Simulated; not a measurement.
# Monolayer WS2 with one O in place of S in a 2 × 2 cell: simulated STM

Aim: relax monolayer WS2 with one O in place of S in a 2 × 2 cell, then simulate its STM images at several biases.

The COD entry's cell or inner coordinates are ideal or old and differ from later refinements, so a difference from it is no clean test against experiment.

Program: an electronic-structure code. Level of theory: DFT PBE+D3(BJ), scalar-relativistic, plane waves, PAW. These are calculated values, not measurements.

**1. Starting point**

It takes space group P-6m2 (No. 187, hexagonal). The conventional cell has a = 3.180 Å, b = 3.180 Å, c = 20.250 Å, α = 90.00°, β = 90.00°, γ = 120.00°. Around S (site symmetry 3m) lie 3 W at 2.45 Å. W (site symmetry -6m2) is surrounded by 6 S at 2.45 Å.

Coordinates:

```cif
data_structure
_symmetry_space_group_name_H-M 'P 1'
_symmetry_Int_Tables_number 1
_cell_length_a 3.1800
_cell_length_b 3.1800
_cell_length_c 20.2500
_cell_angle_alpha 90.000
_cell_angle_beta 90.000
_cell_angle_gamma 120.000
_cell_volume 177.34
loop_
_atom_site_label
_atom_site_type_symbol
_atom_site_fract_x
_atom_site_fract_y
_atom_site_fract_z
_atom_site_occupancy
S1 S 0.33333 0.66667 0.41975 1
W1 W 0.66667 0.33333 0.50000 1
S2 S 0.33333 0.66667 0.58025 1
```

Free-standing sheet.

**2. Relaxing the sheet and its cell in the plane**

Contents of input.yaml:

```yaml
crystal:
  lattice:
    - [3.17999966, 0.0, 0.0]
    - [-1.58999983, 2.75396049, 0.0]
    - [0.0, 0.0, 20.250000075]
  atoms:
    - { symbol: S, position: [0.33333333, 0.66666667, 0.4197530849] }
    - { symbol: W, position: [0.66666667, 0.33333333, 0.5] }
    - { symbol: S, position: [0.33333333, 0.66666667, 0.5802469151] }
basis:
  ecutwfc: 420.0
  fft_grid_basis: typed
kpoints:
  mp_grid: { grid: [12, 12, 1] }
hamiltonian:
  xc: pbe
  dispersion: d3bj
  pseudopotentials: { kind: paw }
scf:
  occupations: { method: gaussian, width: 0.05 }
output:
  forces: true
  eigenvalues: true
  stress: true
efield:
  axis: 3
  dipole_correction: true
  ramp_width: 0.04
relax:
  adjacent_minimum: "off"
  f_tol: 0.02
  max_steps: 60
  cell: { fix: [c, alpha, beta], stress_tol: 0.05 }
```

Started as:

```bash
dft run input.yaml --threads 4 --pin off --max-ram 8847MiB --backend cpu --events-out ev --progress --plain --runs-dir out
```

Output (excerpt; [...] marks lines left out):

```text
Warning: RAYON_NUM_THREADS=4 ignored (pool sized by the plan → 4); use --threads N
[...]
Pseudopotentials: kind: paw
Pseudopotential: S, paw, valence charge 6, recommended cutoff 420 eV (normal), S.paw
Pseudopotential: W, paw, valence charge 14, recommended cutoff 420 eV (normal), W.paw
Functional definition: PBE
[...]
Crystal: 3 atoms, lattice volume = 177.341 Å³
Basis set: ecut = 420 eV, 3499 PW (Γ), exchange–correlation on 48×48×288 points (8 copies of the dense FFT grid, shifted against one another)
Bands: 17, of which v1, the nominal top of the filled ones, is band 13 counted from 1 (12 counted from 0)
Symmetry: 6 space group operations
k-points: 19 of 144 (time reversal used)
[...]
--- Relaxed structure (4 steps of the walk, 4 accepted, 1 SCFs on fresh bases) ---
  F+E_penalty+E_count = -12192.35985233 eV   max|allowed force component| = 3.440e-3 eV/Å   (the final SCF, on the basis selected at the relaxed cell)
  cell:  # Å, volume = 175.0777 Å³
    - [3.159640271346483, -7.534487438624413e-19, -5.473637162559485e-82]
    - [-1.5798201356732415, 2.7363287418064113, -2.3417608889505922e-81]
    - [-3.4855712199673184e-81, -1.9231472644867637e-80, 20.250000075]
  atoms:
    - { symbol: S, position: [0.33333333333333337, 0.6666666666666667, 0.4221654214301763] }
    - { symbol: W, position: [0.6666666666666666, 0.3333333333333333, 0.4999999938403699] }
    - { symbol: S, position: [0.33333333333333337, 0.6666666666666667, 0.5778345847294537] }
```

It took 5 s on 4 threads of Intel Xeon 6975P-C (Granite Rapids), shared host; peak memory 0.52 GiB.

Step by step:

```csv
step,energy from step 1 (eV/cell),largest force component (eV/Å)
1,0.0000,1.0340
2,-0.0338,0.7619
3,-0.0636,0.0542
4,-0.0639,0.0034
5,-0.0638,0.0034
```

Step 1 is the start. Step 5 repeats the geometry before it on a plane-wave basis chosen anew for that cell, so its energy need not be comparable with the rows above.

|  | before | after | change |
| --- | --- | --- | --- |
| a (Å) | 3.180 | 3.160 | -0.6 % |
| b (Å) | 3.180 | 3.160 | -0.6 % |
| γ (°) | 120.00 | 120.00 | +0.0 % |
| thickness between outer atoms (Å) | 3.250 | 3.152 | -3.0 % |

The cell repeats along c, and a dipole correction in the vacuum removes the field between the copies.

Read from this run: gap on the mesh 1.92 eV.

**3. The cell for the images**

O in place of S before relaxation. Its planes from the bottom up:

| plane | atoms per cell | height over the lowest (Å) |
| --- | --- | --- |
| 1 | S4 | 0.00 |
| 2 | W4 | 1.58 |
| 3 | S3O | 3.15 |

**4. Relaxing the atoms**

Contents of input.yaml:

```yaml
crystal:
  lattice:
    - [6.3192805427, 0.0, 0.0]
    - [-3.1596402713, 5.4726574836, 0.0]
    - [0.0, 0.0, 20.1523005685]
  atoms:
    - { symbol: S, position: [0.1666666667, 0.3333333333, 0.4217880718] }
    - { symbol: S, position: [0.1666666667, 0.8333333333, 0.4217880718] }
    - { symbol: S, position: [0.6666666667, 0.3333333333, 0.4217880718] }
    - { symbol: S, position: [0.6666666667, 0.8333333333, 0.4217880718] }
    - { symbol: W, position: [0.3333333333, 0.1666666667, 0.4999999907] }
    - { symbol: W, position: [0.3333333333, 0.6666666667, 0.4999999907] }
    - { symbol: W, position: [0.8333333333, 0.1666666667, 0.4999999907] }
    - { symbol: W, position: [0.8333333333, 0.6666666667, 0.4999999907] }
    - { symbol: S, position: [0.1666666667, 0.3333333333, 0.5782119282] }
    - { symbol: S, position: [0.1666666667, 0.8333333333, 0.5782119282] }
    - { symbol: S, position: [0.6666666667, 0.3333333333, 0.5782119282] }
    - { symbol: O, position: [0.6666666667, 0.8333333333, 0.5782119282], spin: 1.0 }
basis:
  ecutwfc: 420.0
  fft_grid_basis: typed
kpoints:
  mp_grid: { grid: [6, 6, 1] }
hamiltonian:
  xc: pbe
  dispersion: d3bj
  pseudopotentials: { kind: paw }
scf:
  occupations: { method: gaussian, width: 0.05 }
output:
  forces: true
  eigenvalues: true
  populations: true
efield:
  axis: 3
  dipole_correction: true
  ramp_width: 0.04
magnetization:
  spin_polarized: true
relax:
  adjacent_minimum: "off"
  f_tol: 0.04
  max_steps: 40
```

Started as:

```bash
dft run input.yaml --threads 4 --pin off --max-ram 8847MiB --backend cpu --events-out ev --progress --plain --runs-dir out
```

Output:

```text
Warning: RAYON_NUM_THREADS=4 ignored (pool sized by the plan → 4); use --threads N
Engine: dft, x86_64-unknown-linux-gnu
Pseudopotentials: kind: paw
Pseudopotential: S, paw, valence charge 6, recommended cutoff 420 eV (normal), S.paw
Pseudopotential: W, paw, valence charge 14, recommended cutoff 420 eV (normal), W.paw
Pseudopotential: O, paw, valence charge 6, recommended cutoff 420 eV (normal), O.paw
Functional definition: PBE
  parameter kappa = 0.804
  parameter beta = 0.06672455060314922
  exchange = pbe_x(kappa = kappa, mu = beta*pi^2/3)
  correlation = pbe_c(beta = beta)
Crystal: 12 atoms, lattice volume = 696.932 Å³
Basis set: ecut = 420 eV, 13651 PW (Γ), exchange–correlation on 90×90×270 points (8 copies of the dense FFT grid, shifted against one another)
Bands: 65, of which v1, the nominal top of the filled ones, is band 52 counted from 1 (51 counted from 0)
Symmetry: 6 space group operations
k-points: 7 of 36 (time reversal used)
Non-local potential: S, projectors of the file, l = 0: 2, l = 1: 2, l = 2: 2
Non-local potential: W, projectors of the file, l = 0: 3, l = 1: 2, l = 2: 2, l = 3: 1
Non-local potential: O, projectors of the file, l = 0: 2, l = 1: 2, l = 2: 1
PAW form: soft (Blöchl's): semilocal exchange-correlation on the pseudo side does not see the compensation charge
PAW one-centre angular grid: S, 110 points (default); XC on 64 Gauss nodes
PAW one-centre angular grid: W, 590 points (default); XC on 64 Gauss nodes
PAW one-centre angular grid: O, 110 points (default); XC on 64 Gauss nodes
Initial density: superposition of atomic densities (neutral atoms: chi_scale 0, normalization atom)
Starting moments: Σ|m| = 1 μB on 1 of 12 sites
Initial wavefunctions: pseudopotential atomic-orbital guess
Functional: x = pbe(κ = 0.804, μ = 0.2195149727645171), c = pbe(β = 0.06672455060314922)
SCF iter   1: F=—  HF=-48432.124019 eV  |F-HF|=—  |Δ(HF+E_count)|=         —  Δρ=1.85e-2 (↑1.43e-2 ↓1.85e-2)  dr2=6.82e0  dr2_m=3.72e-1  M=0.000 μB ∫|m|=0.532 μB  β_m=0.30  ethr=3.10e-3  p=0.000 e·Å  D=3.78e-9 V/Å  ΔV_dip=-0.00 eV  dr2_dipole=1.96e-2  V_vac-E_F(+/−)=5.80/5.80 eV  ⟨swp⟩=9.9  Hψ=4395  notcnv=0
Mixer restart at iter 1: flushing history
efield: sawtooth ramp at fractional position 0.9800 (placed from the atoms, in the widest stretch of the axis that holds none; the zero of the levels goes with the place), width 0.0400; the density the first Hamiltonian is built on has a dipole p = 0.000 e·Å; the dipole correction subtracts the counter field D = 3.78e-9 V/Å, which shifts the + side's vacuum level by -0.00 eV against the − side's; the planar-averaged density in the ramp window peaks in size at 1.8e-6 e/Å³
preconditioner: auto → Resta (q_TF=auto, 1.987 Å⁻¹)  ε∞=2.8  [insulator: Δε(μ)=1.645 eV  Ē_g=8.790 eV  σ=0.050 eV  W_gap=1.00  n_scr=78 (ndim 8)  ℏωp=11.9 eV  f_vac=0.661  D(μ)=0.00/eV (n_scr^D=0)  ε∞_Penn≈2.8  vacuum switching on, ρ_ref=5.6e-3 e/Å³]
spin=Collinear: Resta preconditioning applied to the charge; magnetization (m = ρ↑ − ρ↓) channel mixes plain (no charge-response kernel on spin).
SCF iter   2: F=—  HF=-48431.811694 eV  |F-HF|=—  |Δ(HF+E_count)|=   3.12e-1  Δρ=1.11e-2 (↑9.35e-3 ↓1.11e-2)  dr2=2.05e0  dr2_m=2.31e-1  M=0.000 μB ∫|m|=0.452 μB  β_m=0.30  ethr=3.10e-3  p=-0.041 e·Å  D=-1.05e-2 V/Å  ΔV_dip=0.21 eV  dr2_dipole=5.81e-3  V_vac-E_F(+/−)=5.94/5.73 eV  ⟨swp⟩=3.0  Hψ=1615  notcnv=0  defer=74  κ⁻¹=1.0e0(r=1)
SCF iter   3: F=—  HF=-48431.796150 eV  |F-HF|=—  |Δ(HF+E_count)|=   1.55e-2  Δρ=6.52e-3 (↑6.24e-3 ↓6.52e-3)  dr2=5.33e-1  dr2_m=1.16e-1  M=0.000 μB ∫|m|=0.349 μB  β_m=0.30  ethr=1.97e-3  p=-0.071 e·Å  D=-1.85e-2 V/Å  ΔV_dip=0.37 eV  dr2_dipole=3.83e-4  V_vac-E_F(+/−)=5.71/5.33 eV  ⟨swp⟩=2.4  Hψ=1391  notcnv=0  defer=74
density mixer auto → msr1: gapped (density of states about μ 0.08 of a free-electron gas's, 78 screened modes)
SCF iter   4: F=—  HF=-48431.847393 eV  |F-HF|=—  |Δ(HF+E_count)|=   5.12e-2  Δρ=3.14e-3 (↑3.14e-3 ↓2.30e-3)  dr2=6.44e-2  dr2_m=2.82e-2  M=0.000 μB ∫|m|=0.203 μB  β_m=0.48  ethr=5.12e-4  p=-0.089 e·Å  D=-2.32e-2 V/Å  ΔV_dip=0.47 eV  dr2_dipole=2.82e-4  V_vac-E_F(+/−)=5.40/4.93 eV  ⟨swp⟩=3.0  Hψ=1603  notcnv=0  defer=76
SCF iter   5: F=—  HF=-48431.861151 eV  |F-HF|=—  |Δ(HF+E_count)|=         —  Δρ=1.79e-3 (↑1.79e-3 ↓1.49e-3)  dr2=3.82e-2  dr2_m=1.33e-2  M=0.000 μB ∫|m|=0.095 μB  β_m=0.48  ethr=6.20e-5  p=-0.105 e·Å  D=-2.73e-2 V/Å  ΔV_dip=0.55 eV  dr2_dipole=1.57e-3  V_vac-E_F(+/−)=5.40/4.85 eV  ⟨swp⟩=2.0  Hψ=1520  notcnv=0  defer=79
SCF iter   6: F=—  HF=-48431.855740 eV  |F-HF|=—  |Δ(HF+E_count)|=   5.41e-3  Δρ=6.30e-4 (↑6.30e-4 ↓5.27e-4)  dr2=1.20e-3  dr2_m=1.65e-3  M=0.000 μB ∫|m|=0.051 μB  β_m=0.71  ethr=3.67e-5  p=-0.097 e·Å  D=-2.51e-2 V/Å  ΔV_dip=0.51 eV  dr2_dipole=6.22e-9  V_vac-E_F(+/−)=5.33/4.82 eV  ⟨swp⟩=2.0  Hψ=1441  notcnv=0  defer=80
SCF iter   7: F=—  HF=-48431.857811 eV  |F-HF|=—  |Δ(HF+E_count)|=   2.07e-3  Δρ=3.08e-4 (↑1.88e-4 ↓3.08e-4)  dr2=1.14e-3  dr2_m=3.28e-4  M=0.000 μB ∫|m|=0.024 μB  β_m=0.70  ethr=1.16e-6  p=-0.099 e·Å  D=-2.57e-2 V/Å  ΔV_dip=0.52 eV  dr2_dipole=2.51e-4  V_vac-E_F(+/−)=5.32/4.80 eV  ⟨swp⟩=3.1  Hψ=1924  notcnv=0  defer=80
SCF iter   8: F=—  HF=-48431.857777 eV  |F-HF|=—  |Δ(HF+E_count)|=   3.48e-5  Δρ=1.56e-4 (↑8.76e-5 ↓1.56e-4)  dr2=9.48e-4  dr2_m=5.77e-5  M=0.000 μB ∫|m|=0.012 μB  β_m=0.57  ethr=1.10e-6  p=-0.092 e·Å  D=-2.38e-2 V/Å  ΔV_dip=0.48 eV  dr2_dipole=1.89e-4  V_vac-E_F(+/−)=5.29/4.81 eV  ⟨swp⟩=2.0  Hψ=1318  notcnv=0  defer=80
SCF iter   9: F=—  HF=-48431.857702 eV  |F-HF|=—  |Δ(HF+E_count)|=   7.51e-5  Δρ=5.51e-5 (↑4.76e-5 ↓5.51e-5)  dr2=2.49e-5  dr2_m=1.37e-5  M=0.000 μB ∫|m|=0.007 μB  β_m=0.64  ethr=9.12e-7  p=-0.095 e·Å  D=-2.46e-2 V/Å  ΔV_dip=0.50 eV  dr2_dipole=7.86e-7  V_vac-E_F(+/−)=5.30/4.80 eV  ⟨swp⟩=2.0  Hψ=1100  notcnv=0  defer=80
SCF iter  10: F=—  HF=-48431.857722 eV  |F-HF|=—  |Δ(HF+E_count)|=   2.00e-5  Δρ=4.91e-5 (↑2.80e-5 ↓4.91e-5)  dr2=5.23e-5  dr2_m=1.33e-6  M=0.000 μB ∫|m|=0.003 μB  β_m=0.66  ethr=2.39e-8  p=-0.095 e·Å  D=-2.46e-2 V/Å  ΔV_dip=0.50 eV  dr2_dipole=7.93e-7  V_vac-E_F(+/−)=5.30/4.80 eV  ⟨swp⟩=2.7  Hψ=1803  notcnv=0  defer=80
iter 11 did not close the SCF: its close was put off for a magnetic moment that had not settled (scf_convergence_deferred on its scf_iter line)
SCF iter  11: F=-48431.857713 eV  HF=-48431.857717 eV  |F-HF|=3.64e-6  |Δ(HF+E_count)|=   4.53e-6  Δρ=1.26e-5 (↑7.24e-6 ↓1.26e-5)  dr2=4.18e-6  dr2_m=1.46e-7  M=0.000 μB ∫|m|=0.001 μB  β_m=0.83  ethr=2.39e-8  p=-0.095 e·Å  D=-2.46e-2 V/Å  ΔV_dip=0.50 eV  dr2_dipole=1.30e-7  V_vac-E_F(+/−)=5.30/4.80 eV  ⟨swp⟩=14.1  Hψ=4079  notcnv=0
SCF iter  12: F=-48431.857715 eV  HF=-48431.857717 eV  |F-HF|=1.90e-6  |Δ(HF+E_count)|=   6.16e-8  Δρ=7.77e-6 (↑7.77e-6 ↓6.56e-6)  dr2=2.01e-6  dr2_m=7.70e-9  M=0.000 μB ∫|m|=0.000 μB  ethr=4.02e-9  p=-0.095 e·Å  D=-2.47e-2 V/Å  ΔV_dip=0.50 eV  dr2_dipole=3.55e-8  V_vac-E_F(+/−)=5.30/4.80 eV  ⟨swp⟩=2.1  Hψ=2613  notcnv=0
WARN: the starting moments were not kept: the SCF closed with an absolute magnetisation of 3.2e-4 μB, where they sum to 1 μB in size (1 site). That is at most 0.1 of that sum. Measured as dr2_m measures the in/out step, that magnetisation stands 5.9e-9 eV from none, at or under the dr2_threshold of 4.0e-5 eV: it is no larger than a step whose dr2_m would equal this threshold. The system may hold no moment; this SCF shows only that its start led to no more than that. To try another start: raise the starting moments (crystal.atoms[].spin, magnetization.per_species, magnetization.initial_magnetization, or on a non-collinear deck that types none of these the spinor_matrix: blocks that start its atoms; where the total moment is fixed, keep their sum and leave initial_magnetization as it is; typed ones take the place of any that the run laid by itself, positive ones on a crystal's lanthanoids without a Hubbard term where scf.initial_density.shell_occupations: [] is typed) or, if the notice of its spin-set hold's release reads "site moments contracting" or "site moments show no strong build", lengthen the hold (scf.mixing.spin_hold: { on: { confirm: 4 } }). Each may lead to a state that holds a moment. A second SCF, from the converged charge density, with the starting moments and any scf.initial_density.shell_occupations laid on it anew, would have followed, and was not run: the deck does not ask for one (magnetization.retry_lost_moments is false, the default). To let it run, set magnetization.retry_lost_moments: true and run the deck again, where that key's refused combinations let it; where memory then withholds it, that run's warning says so.
SCF 1 converged in 12 iterations: F = -48431.857715 eV  dr2 = 2.01e-6
relax step   1: F+E_penalty+E_count = -48431.85771524 eV  Δ(F+E_penalty+E_count) = +0.000e0 eV  max|allowed force component| = 4.710e0 eV/Å  Δτ_max = 0.0000 Å  (12 SCF iters, dr2 threshold 4.00e-5 eV, accepted)
[... 23 lines left out ...]
relax step   2: F+E_penalty+E_count = -48432.90383638 eV  Δ(F+E_penalty+E_count) = -1.046e0 eV  max|allowed force component| = 3.023e0 eV/Å  Δτ_max = 0.1950 Å  (10 SCF iters, dr2 threshold 1.00e-4 eV, accepted)
[... 17 lines left out ...]
relax step   3: F+E_penalty+E_count = -48433.31974943 eV  Δ(F+E_penalty+E_count) = -4.159e-1 eV  max|allowed force component| = 4.043e-1 eV/Å  Δτ_max = 0.1970 Å  (9 SCF iters, dr2 threshold 1.00e-4 eV, accepted)
[... 17 lines left out ...]
relax step   4: F+E_penalty+E_count = -48433.34764016 eV  Δ(F+E_penalty+E_count) = -2.789e-2 eV  max|allowed force component| = 1.673e-1 eV/Å  Δτ_max = 0.0484 Å  (9 SCF iters, dr2 threshold 1.02e-5 eV, accepted)
[... 12 lines left out ...]
relax step   5: F+E_penalty+E_count = -48433.35028929 eV  Δ(F+E_penalty+E_count) = -2.649e-3 eV  max|allowed force component| = 9.387e-3 eV/Å  Δτ_max = 0.0079 Å  (6 SCF iters, dr2 threshold 1.75e-6 eV, accepted)
[... 10 lines left out ...]
relax step   6: F+E_penalty+E_count = -48433.35028937 eV  Δ(F+E_penalty+E_count) = -7.074e-8 eV  max|allowed force component| = 9.309e-3 eV/Å  Δτ_max = 0.0000 Å  (3 SCF iters, accepted)
SCF converged after 3 iterations
Stability not checked: this state was not tested for a lower state beside it, because the mixer in use, unlike msr1, does not test its closes by its own steps (another_mixer; see scf.mixing.algorithm and scf.lower_state_search)
Magnetization: 0.0000 μB (52.0000 up, 52.0000 down)
Absolute magnetization: 0.0000 μB (∫|ρ↑−ρ↓|, with the PAW one-centre terms)
Spin contamination: 0.0000 ħ² per cell (⟨S²⟩ above its minimum at these occupations)
Per-site moments (μB) at R_I (Å): [(7.167954957129405e-8, 0.9926147600816073), (7.167954951333174e-8, 0.9926147600816075), (7.16795495407561e-8, 0.9926147600816075), (1.8392627077204994e-7, 0.9978617302096614), (6.380976003625837e-7, 0.9949693884189859), (-4.251748281194387e-7, 0.8612867109245037), (-4.251748280809998e-7, 0.8612867109245043), (-4.2517482812166896e-7, 0.8612867109245043), (7.216329211029277e-8, 0.9949693884189859), (7.216329204853641e-8, 0.9949693884189859), (7.216329207907382e-8, 0.9949693884189859), (8.906986305712282e-7, 0.8612867109245037)]
Free energy (F): -48433.350289 eV
Harris-Foulkes:  -48433.350289 eV  (|F-HF|=6.12e-9)
Internal energy: -48433.350289 eV  (E = F + TS)
E sigma→0 (E₀):  -48433.350289 eV
Fermi energy:    0.192203 eV
Dipole field:    D = -0.011286 V/Å  (p = -0.043467 e·Å, saw-weighted, corrected)
Work function:   Φ+ = 4.8865 eV   Φ− = 4.6591 eV
Levels:          The Fermi level and band energies are counted from a zero that moves with the ramp; work functions are not
--- Per-component energies (eV) ---
  E_band       = -2001.478426
  E_kinetic    = 2724.874688
  E_local      = -65582.780314  (includes V_loc(G=0)·N_el)
  E_nonlocal   = 247.849878
  E_hartree    = 31420.268907
  E_xc         = -1821.827960
  E_vxc        = -1662.080961  (∫ρ·V_xc dr)
  E_paw        = -38609.257176  (= ΣΔE_a)
  E_vpaw       = -569.893451  (= ΣTr[D̂ρ^β])
  E_aug_tail   = 0.002180  (compensation charges beyond the density's cutoff)
  E_efield     = 0.000245  (sawtooth field / dipole correction)
  E_vefield    = 0.014328  (∫n·V_field dr)
  E_ewald      = 23190.892070
  E_disp       = -3.372808  (pairwise vdW)
  E_smearing   = -0.000000  (= −TS)
  E_closure    = 0.000000  (closes the sum)
  Σ components = -48433.350289   (vs F -48433.350289, Δ=0.00e0)
--- Forces (eV/Å), atoms counted from 1 ---
  atom   1  S     -0.00252426     0.00145738     0.00375979
  atom   2  S     -0.00000000    -0.00291477     0.00375979
  atom   3  S      0.00252426     0.00145738     0.00375979
  atom   4  S     -0.00000000    -0.00000000     0.00354240
  atom   5  W     -0.00000000    -0.00000000     0.00931097
  atom   6  W     -0.00608861    -0.00351526    -0.00107556
  atom   7  W      0.00000000     0.00703052    -0.00107556
  atom   8  W      0.00608861    -0.00351526    -0.00107556
  atom   9  S     -0.00062001     0.00035796    -0.00478598
  atom  10  S     -0.00000000    -0.00071593    -0.00478598
  atom  11  S      0.00062001     0.00035796    -0.00478598
  atom  12  O      0.00000000    -0.00000000    -0.00652288
  max |Σ_I F_I| component: 2.53e-5 eV/Å
--- Band table (eV; the first three rows and the last of 14) ---
  k-point 0 ↑: bands = ["-74.9396", "-74.9239", "-74.9239", "-74.7399", "-39.4720", "-39.3414", "-39.3414", "-39.1831", "-39.1427", "-39.1427", "-39.1011", "-39.0951", "-39.0951", "-38.9834", "-38.9486", "-38.9486", "-19.5734", "-15.3017", "-13.8460", "-13.4688", "-13.4688", "-13.3514", "-13.1144", "-13.1144", "-7.3815", "-7.3262", "-7.3262", "-7.2155", "-6.0625", "-6.0625", "-5.9413", "-5.6104", "-5.1861", "-5.1861", "-5.0118", "-5.0118", "-4.1550", "-3.7868", "-3.7868", "-3.1594", "-2.9346", "-2.8525", "-2.8525", "-2.7719", "-2.7719", "-2.1276", "-2.1276", "-2.0848", "-1.7809", "-1.6497", "-1.6497", "-0.5349", "1.8877", "1.8877", "2.0468", "2.0468", "2.1514", "2.2222", "2.2222", "2.4048", "2.4600", "2.4600", "2.7625", "3.3256", "3.3256"]
[... 3 lines left out ...]
--- Relaxed structure (6 steps of the walk, 6 accepted, 0 SCFs on fresh bases) ---
  F+E_penalty+E_count = -48433.35028937 eV   max|allowed force component| = 9.309e-3 eV/Å
  atoms:
    - { symbol: S, position: [0.16456803337748152, 0.33543196662251845, 0.4248532972353751] }
    - { symbol: S, position: [0.16456803337748152, 0.829136066754963, 0.4248532972353751] }
    - { symbol: S, position: [0.6708639332450369, 0.3354319666225184, 0.4248532972353751] }
    - { symbol: S, position: [0.6666666666666665, 0.8333333333333333, 0.419976426903033] }
    - { symbol: W, position: [0.33333333333333337, 0.16666666666666666, 0.5023132981727061] }
    - { symbol: W, position: [0.34311896278893245, 0.6715594813944662, 0.5017639870050565] }
    - { symbol: W, position: [0.8284405186055338, 0.15688103721106758, 0.5017639870050565] }
    - { symbol: W, position: [0.8284405186055337, 0.6715594813944662, 0.5017639870050565] }
    - { symbol: S, position: [0.16631237915672384, 0.3336876208432761, 0.5803957639463887] }
    - { symbol: S, position: [0.16631237915672398, 0.8326247583134477, 0.5803957639463887] }
    - { symbol: S, position: [0.6673752416865523, 0.333687620843276, 0.5803957639463887] }
    - { symbol: O, position: [0.6666666666666665, 0.8333333333333333, 0.5566710931637998] }
--- Löwdin populations: 12 sites ---
  site symbol       q [e]    m [muB]
     0      S      6.1052     0.0000
     1      S      6.1052     0.0000
     2      S      6.1052     0.0000
     3      S      6.1291     0.0000
     4      W     13.5373     0.0000
     5      W     13.3736    -0.0000
     6      W     13.3736    -0.0000
     7      W     13.3736    -0.0000
     8      S      6.1253     0.0000
     9      S      6.1253     0.0000
    10      S      6.1253     0.0000
    11      O      6.5973     0.0000
  spilling = 0.008886 (of n_electrons = 104.000000)
```

It took 53 s on 4 threads of Intel Xeon 6975P-C (Granite Rapids), shared host; peak memory 1.7 GiB.

Step by step:

| step | E - E(step 1) (eV/cell) | largest force component (eV/Å) |
| --- | --- | --- |
| 1 | 0.0000 | 4.7096 |
| 2 | -1.0461 | 3.0232 |
| 3 | -1.4620 | 0.4043 |
| 4 | -1.4899 | 0.1673 |
| 5 | -1.4926 | 0.0094 |
| 6 | -1.4926 | 0.0093 |

Step 1 is the start.

Read from this run: gap on the mesh 1.46 eV; dipole along +c -0.043 e·Å per cell.

[end of part 1 of 2]
